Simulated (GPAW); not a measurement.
Crystal: Mn3Al.

```
Mn Al
1.0
     0.00000    2.85803    2.85803
     2.85803    0.00000    2.85803
     2.85803    2.85803    0.00000
Mn Al
3 1
Direct
  0.00000 0.00000 0.00000
  0.25000 0.25000 0.25000
  0.75000 0.75000 0.75000
  0.50000 0.50000 0.50000
```

The cell comes from a database or a generator and needn't be the stable form of this composition.

Base run:

```yaml
Program: GPAW 26.7.0
Functional: PBEsol
Potentials_or_basis: PAW data sets generated in the run's folder for this functional
Cutoff: 600 eV
Basis: pw
k_mesh: 7 × 7 × 7
Occupations: fermi-dirac, width 0.05 eV
Spin: collinear spin, ferromagnetic start
Starting_moments: "[4.0, 4.0, 4.0, 0.0] μB"
Hubbard_terms: Mn d U = 8 eV
```

Its results: pressure 78.7 GPa; net moment 12.31 μB per cell; site moments Mn +4.19, +4.08; Al -0.19 μB.

After a change of settings the same cell gave: pressure 11.0 GPa; net moment 5.84 μB per cell; site moments Mn +0.65, +2.58; Al -0.07 μB. Which change was it?
A. hubbard terms from Mn d U = 8 eV to none
B. hubbard terms from Mn d U = 8 eV to Mn d U = 2 eV
C. hubbard terms from Mn d U = 8 eV to Mn d U = 1 eV

C.

Caveats: the U is typed as a test and isn't derived for this compound; the pressure on the cell as given is tens of GPa (some runs).

Wall times with 4 atoms in the input: PBEsol+U band structure (6 runs), 3.9 to 5.1 min each; PBEsol band structure, 4.6 min. They ran on one thread of Arm Neoverse V2. This isn't a like-for-like benchmark. The hosts were shared, so the times are rough.
